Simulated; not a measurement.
# B2H3OPS: one molecule under many settings

Aim: run B2H3OPS under a spread of inputs, and see what each costs and gives.

Program: an electronic-structure code, Gaussian basis. Level of theory: the settings change from run to run. These are calculated values, not measurements.

### 1 The geometry

An earlier PBE0-D4 in a triple-zeta def2 set relaxation fixed the geometry.

SMILES `B1OBSP1`, 8 atoms, charge 0, spin multiplicity 1.

Atoms are counted from 1 here; the program's logs count them from 0.

Bond lengths: B1–O2 1.361 Å, B1–P5 1.928 Å, B1–H6 1.194 Å, O2–B3 1.380 Å, B3–S4 1.796 Å, B3–H7 1.190 Å, S4–P5 2.136 Å, P5–H8 1.424 Å. Angles: O2–B1–P5 115.1°, O2–B1–H6 120.3°, P5–B1–H6 124.6°, B1–O2–B3 119.1°, O2–B3–S4 118.4°, O2–B3–H7 120.4°, S4–B3–H7 121.2°, B3–S4–P5 94.8°, B1–P5–S4 91.8°, B1–P5–H8 92.2°, S4–P5–H8 99.7°.

### 2 SPW92/STO-3G

Set apart from the defaults: charge -1, multiplicity 2, density fitting with cc-pVTZ-jkfit.

Contents of in.yaml:

```yaml
crystal:
  periodic: [false, false, false]
  atoms:
    - {symbol: B, position_ang: [-0.543489, 0.925011, 0.366915]}
    - {symbol: O, position_ang: [0.785540, 0.716840, 0.573951]}
    - {symbol: B, position_ang: [1.403830, -0.345591, -0.052503]}
    - {symbol: S, position_ang: [0.410517, -1.417571, -1.096789]}
    - {symbol: P, position_ang: [-1.355846, -0.225202, -0.950373]}
    - {symbol: H, position_ang: [-1.118643, 1.785427, 0.962008]}
    - {symbol: H, position_ang: [2.569540, -0.536533, 0.094460]}
    - {symbol: H, position_ang: [-2.059348, -0.959580, 0.046432]}
basis:
  gaussian: {orbitals: STO-3G, fitting: {mean_field: cc-pVTZ-jkfit}}
total_charge: -1
magnetization: {spin_polarized: true, initial_magnetization: 1}
hamiltonian: {xc: {name: SPW92}}
output: {forces: true}
```

Command:

```
$ dft run in.yaml --threads 2 --pin off --events-out ev --progress --plain --max-ram 4352MiB
```

The log of the run, cut to the lines that bear on the results:

```text
Functional definition: SPW92
  name "SPW92"
  cite "Dirac, Proc. Camb. Phil. Soc. 26, 376 (1930) doi:10.1017/S0305004100016108"
  cite "Slater, Phys. Rev. 81, 385 (1951) doi:10.1103/PhysRev.81.385"
  cite "Perdew & Wang, Phys. Rev. B 45, 13244 (1992) doi:10.1103/PhysRevB.45.13244"
[...]
569 factors; integrals over basis functions are off by at most 1.1e-3 eV
[...]
mean field -23198.88666843 eV, -852.5433602948 hartree, gradient 6.9e-5 eV, S^2 0.754823; 1 other end points of the search recorded, 0 dependent functions left out
[...]
reference -23198.88668647 eV, -852.5433609575 hartree; 27, 26 occupied and 9, 10 virtual orbitals, 569 factors
Total energy: -23198.88668647 eV, -852.5433609575 hartree
Atom 0 at    -0.543489     0.925011     0.366915 Å, force    -1.678186     0.983082    -0.250367 eV/Å
Atom 1 at     0.785540     0.716840     0.573951 Å, force     1.150817    -0.676172    -0.033691 eV/Å
Atom 2 at     1.403830    -0.345591    -0.052503 Å, force     1.090275     0.098404     0.374931 eV/Å
Atom 3 at     0.410517    -1.417571    -1.096789 Å, force     0.062378    -0.233816    -0.179774 eV/Å
Atom 4 at    -1.355846    -0.225202    -0.950373 Å, force    -0.133203     0.818955     0.343883 eV/Å
Atom 5 at    -1.118643     1.785427     0.962008 Å, force     0.282168    -0.384351    -0.358178 eV/Å
Atom 6 at     2.569540    -0.536533     0.094460 Å, force    -0.507267     0.070230    -0.005880 eV/Å
Atom 7 at    -2.059348    -0.959580     0.046432 Å, force    -0.266981    -0.676332     0.109075 eV/Å
Dipole moment:    -0.260877    -0.382871    -0.320193 e Å
```

Run time: 0.75 s. Hardware: 2 threads of Arm Neoverse V1, shared host.

Largest force 1.961 eV/Å, ⟨S²⟩ 0.755.

### 3 revPBE0/def2-mTZVPP

Set apart from the defaults: atoms shaken by 0.03 Å, D4 dispersion, high accuracy.

Contents of in.yaml:

```yaml
crystal:
  periodic: [false, false, false]
  atoms:
    - {symbol: B, position_ang: [-0.576048, 0.990001, 0.346498]}
    - {symbol: O, position_ang: [0.783863, 0.736730, 0.601422]}
    - {symbol: B, position_ang: [1.342067, -0.328035, -0.020681]}
    - {symbol: S, position_ang: [0.424347, -1.411485, -1.056072]}
    - {symbol: P, position_ang: [-1.323847, -0.222074, -0.961119]}
    - {symbol: H, position_ang: [-1.049665, 1.816808, 1.020371]}
    - {symbol: H, position_ang: [2.564483, -0.530901, 0.080640]}
    - {symbol: H, position_ang: [-2.072280, -0.982652, 0.028039]}
basis:
  gaussian: {orbitals: def2-mTZVPP}
hamiltonian: {xc: {name: revPBE0}, dispersion: d4}
accuracy: high
output: {forces: true}
```

The command is unchanged.

The log of the run, cut to the lines that bear on the results:

```text
Functional definition: revPBE0
  name "revPBE0"
  cite "Zhang & Yang, Phys. Rev. Lett. 80, 890 (1998) doi:10.1103/PhysRevLett.80.890"
  cite "Adamo & Barone, J. Chem. Phys. 110, 6158 (1999) doi:10.1063/1.478522"
  cite "Perdew, Burke & Ernzerhof, Phys. Rev. Lett. 77, 3865 (1996) doi:10.1103/PhysRevLett.77.3865"
[...]
2670 factors; integrals over basis functions are off by at most 3.9e-9 eV
[...]
mean field -23572.23171024 eV, -866.2635375187 hartree, gradient 4.8e-8 eV, S^2 0.000000; 0 other end points of the search recorded, 0 dependent functions left out
[...]
reference -23572.23171403 eV, -866.2635376579 hartree; 26, 26 occupied and 105, 105 virtual orbitals, 2670 factors
Total energy: -23572.82072132 eV, -866.2851832769 hartree
Atom 0 at    -0.576048     0.990001     0.346498 Å, force     1.629152    -0.965206     0.459537 eV/Å
Atom 1 at     0.783863     0.736730     0.601422 Å, force    -1.553704     0.772745    -0.111015 eV/Å
Atom 2 at     1.342067    -0.328035    -0.020681 Å, force     2.670614    -0.274052     0.230622 eV/Å
Atom 3 at     0.424347    -1.411485    -1.056072 Å, force    -0.290329    -0.706749    -0.533824 eV/Å
Atom 4 at    -1.323847    -0.222074    -0.961119 Å, force    -1.109239     0.084675     0.234093 eV/Å
Atom 5 at    -1.049665     1.816808     1.020371 Å, force    -0.606968     0.518334     0.020800 eV/Å
Atom 6 at     2.564483    -0.530901     0.080640 Å, force    -1.021761     0.162724     0.050057 eV/Å
Atom 7 at    -2.072280    -0.982652     0.028039 Å, force     0.282235     0.407528    -0.350270 eV/Å
Dipole moment:    -0.222475     0.043554     0.102967 e Å
```

Run time: 12 s. Hardware: 2 threads of Arm Neoverse V1, shared host; peak memory 0.58 GiB.

Largest force 2.695 eV/Å, dipole 1.20 D.

### 4 BLYP/x2c-TZVPPall

Options: D4 dispersion, the search for lower states set to full.

Contents of in.yaml:

```yaml
crystal:
  periodic: [false, false, false]
  atoms:
    - {symbol: B, position_ang: [-0.543489, 0.925011, 0.366915]}
    - {symbol: O, position_ang: [0.785540, 0.716840, 0.573951]}
    - {symbol: B, position_ang: [1.403830, -0.345591, -0.052503]}
    - {symbol: S, position_ang: [0.410517, -1.417571, -1.096789]}
    - {symbol: P, position_ang: [-1.355846, -0.225202, -0.950373]}
    - {symbol: H, position_ang: [-1.118643, 1.785427, 0.962008]}
    - {symbol: H, position_ang: [2.569540, -0.536533, 0.094460]}
    - {symbol: H, position_ang: [-2.059348, -0.959580, 0.046432]}
basis:
  gaussian: {orbitals: x2c-TZVPPall}
hamiltonian: {xc: {name: BLYP}, dispersion: d4}
scf: {lower_state_search: full}
```

Launched as before.

The log of the run:

```text
Functional definition: BLYP
  name "BLYP"
  cite "Becke, Phys. Rev. A 38, 3098 (1988) doi:10.1103/PhysRevA.38.3098"
  cite "Lee, Yang & Parr, Phys. Rev. B 37, 785 (1988) doi:10.1103/PhysRevB.37.785"
  parameter beta = 0.0042
  parameter a = 0.04918
  parameter b = 0.132
  parameter c = 0.2533
  parameter d = 0.349
  exchange = b88_x(beta = beta)
  correlation = lyp_c(a = a, b = b, c = c, d = d)
1254 factors; their error is unknown
mean field evaluation 1: about -23621.9776 eV, gradient 6.5e1 eV
mean field evaluation 2: about -23506.5801 eV, gradient 1.9e2 eV
mean field evaluation 4: about -23630.3389 eV, gradient 1.4e1 eV
mean field evaluation 8: about -23630.7934 eV, gradient 1.3e-1 eV
mean field evaluation 16: about -23630.7721 eV, gradient 5.2e-4 eV
mean field -23630.77211229 eV, -868.4148576140 hartree, gradient 8.2e-5 eV, S^2 0.000000; 0 other end points of the search recorded, 0 dependent functions left out
reference -23630.77247212 eV, -868.4148708375 hartree; 26, 26 occupied and 193, 193 virtual orbitals, 1254 factors
Total energy: -23631.31328841 eV, -868.4347454697 hartree
Relativity: scalar
```

Run time: 3.9 s. Hardware: 2 threads of Arm Neoverse V1, shared host; peak memory 0.28 GiB.

### 5 wB97X-V/def2-mTZVP

This run has atoms shaken by 0.15 Å, density fitting with cc-pVTZ-jkfit.

Contents of in.yaml:

```yaml
crystal:
  periodic: [false, false, false]
  atoms:
    - {symbol: B, position_ang: [-0.416269, 1.044834, 0.343844]}
    - {symbol: O, position_ang: [0.728781, 0.852678, 0.610080]}
    - {symbol: B, position_ang: [1.551170, -0.510968, 0.130312]}
    - {symbol: S, position_ang: [0.357956, -1.602981, -1.056547]}
    - {symbol: P, position_ang: [-1.572918, -0.318325, -0.965384]}
    - {symbol: H, position_ang: [-1.098869, 1.946495, 1.225800]}
    - {symbol: H, position_ang: [2.538603, -0.465545, 0.208426]}
    - {symbol: H, position_ang: [-2.026003, -1.104727, 0.306259]}
basis:
  gaussian: {orbitals: def2-mTZVP, fitting: {mean_field: cc-pVTZ-jkfit}}
hamiltonian: {xc: {name: wB97X-V}}
output: {forces: true}
```

Launched as before.

The log of the run, cut to the lines that bear on the results:

```text
Functional definition: wB97X-V
  name "wB97X-V"
  cite "Mardirossian & Head-Gordon, Phys. Chem. Chem. Phys. 16, 9904 (2014) doi:10.1039/C3CP54374A"
  cite "Becke, J. Chem. Phys. 107, 8554 (1997) doi:10.1063/1.475007"
  cite "Vydrov & Van Voorhis, J. Chem. Phys. 133, 244103 (2010) doi:10.1063/1.3521275"
[...]
      + integral(e_c_pw_opposite_spin*poly(b97_u_opposite, cos0, cos1)) + vv10(b, c)
569 factors; integrals over basis functions are off by at most 2.9e-1 eV
569 factors; integrals over basis functions are off by at most 9.4e-6 eV
[...]
mean field -23569.06046462 eV, -866.1469963917 hartree, gradient 6.9e-5 eV, S^2 0.000000; 0 other end points of the search recorded, 0 dependent functions left out
[...]
reference -23569.06046245 eV, -866.1469963121 hartree; 26, 26 occupied and 89, 89 virtual orbitals, 569 factors
Total energy: -23569.06046245 eV, -866.1469963121 hartree
Atom 0 at    -0.416269     1.044834     0.343844 Å, force   -11.665483     2.328944    -0.103957 eV/Å
Atom 1 at     0.728781     0.852678     0.610080 Å, force    11.243088    -5.120461     0.754658 eV/Å
Atom 2 at     1.551170    -0.510968     0.130312 Å, force   -12.392178     1.625096    -2.895149 eV/Å
Atom 3 at     0.357956    -1.602981    -1.056547 Å, force     1.125060     2.411720     2.119467 eV/Å
Atom 4 at    -1.572918    -0.318325    -0.965384 Å, force     2.196926    -0.817478     3.058341 eV/Å
Atom 5 at    -1.098869     1.946495     1.225800 Å, force     1.028952    -1.622896    -2.324336 eV/Å
Atom 6 at     2.538603    -0.465545     0.208426 Å, force     8.060898    -0.065327     1.128211 eV/Å
Atom 7 at    -2.026003    -1.104727     0.306259 Å, force     0.402738     1.260403    -1.737234 eV/Å
Dipole moment:     0.252508    -0.019751     0.171484 e Å
```

It took 7 s on 2 threads of Arm Neoverse V1, shared host; peak memory 0.3 GiB.

Largest force 12.829 eV/Å, dipole 1.47 D.

### 6 revPBE/6-31G

This run has D3(BJ) dispersion.

Contents of in.yaml:

```yaml
crystal:
  periodic: [false, false, false]
  atoms:
    - {symbol: B, position_ang: [-0.543489, 0.925011, 0.366915]}
    - {symbol: O, position_ang: [0.785540, 0.716840, 0.573951]}
    - {symbol: B, position_ang: [1.403830, -0.345591, -0.052503]}
    - {symbol: S, position_ang: [0.410517, -1.417571, -1.096789]}
    - {symbol: P, position_ang: [-1.355846, -0.225202, -0.950373]}
    - {symbol: H, position_ang: [-1.118643, 1.785427, 0.962008]}
    - {symbol: H, position_ang: [2.569540, -0.536533, 0.094460]}
    - {symbol: H, position_ang: [-2.059348, -0.959580, 0.046432]}
basis:
  gaussian: {orbitals: 6-31G}
hamiltonian: {xc: {name: revPBE}, dispersion: d3bj}
output: {forces: true}
```

Same command.

The log of the run, cut to the lines that bear on the results:

```text
Functional definition: revPBE
  name "revPBE"
  cite "Zhang & Yang, Phys. Rev. Lett. 80, 890 (1998) doi:10.1103/PhysRevLett.80.890"
  cite "Perdew, Burke & Ernzerhof, Phys. Rev. Lett. 77, 3865 (1996) doi:10.1103/PhysRevLett.77.3865"
[...]
705 factors; integrals over basis functions are off by at most 2.3e-4 eV
[...]
mean field -23567.05322251 eV, -866.0732316049 hartree, gradient 1.2e-5 eV, S^2 0.000000; 0 other end points of the search recorded, 0 dependent functions left out
[...]
reference -23567.05326102 eV, -866.0732330202 hartree; 26, 26 occupied and 33, 33 virtual orbitals, 705 factors
Total energy: -23567.61571073 eV, -866.0939026655 hartree
Atom 0 at    -0.543489     0.925011     0.366915 Å, force    -1.472360     1.112990     0.413549 eV/Å
Atom 1 at     0.785540     0.716840     0.573951 Å, force     0.662745     0.752370     0.748537 eV/Å
Atom 2 at     1.403830    -0.345591    -0.052503 Å, force     1.895646    -0.679053    -0.024580 eV/Å
Atom 3 at     0.410517    -1.417571    -1.096789 Å, force     1.479063    -2.037059    -0.888893 eV/Å
Atom 4 at    -1.355846    -0.225202    -0.950373 Å, force    -1.992300     1.286031    -0.640080 eV/Å
Atom 5 at    -1.118643     1.785427     0.962008 Å, force    -0.063370     0.023835    -0.022437 eV/Å
Atom 6 at     2.569540    -0.536533     0.094460 Å, force     0.013439    -0.038966    -0.016539 eV/Å
Atom 7 at    -2.059348    -0.959580     0.046432 Å, force    -0.522862    -0.420148     0.430442 eV/Å
Dipole moment:    -0.186193     0.038346     0.207086 e Å
```

Run time: 1.4 s. Hardware: 2 threads of Arm Neoverse V1, shared host.

Largest force 2.670 eV/Å, dipole 1.35 D.

(Continued in part 2 of 2.)
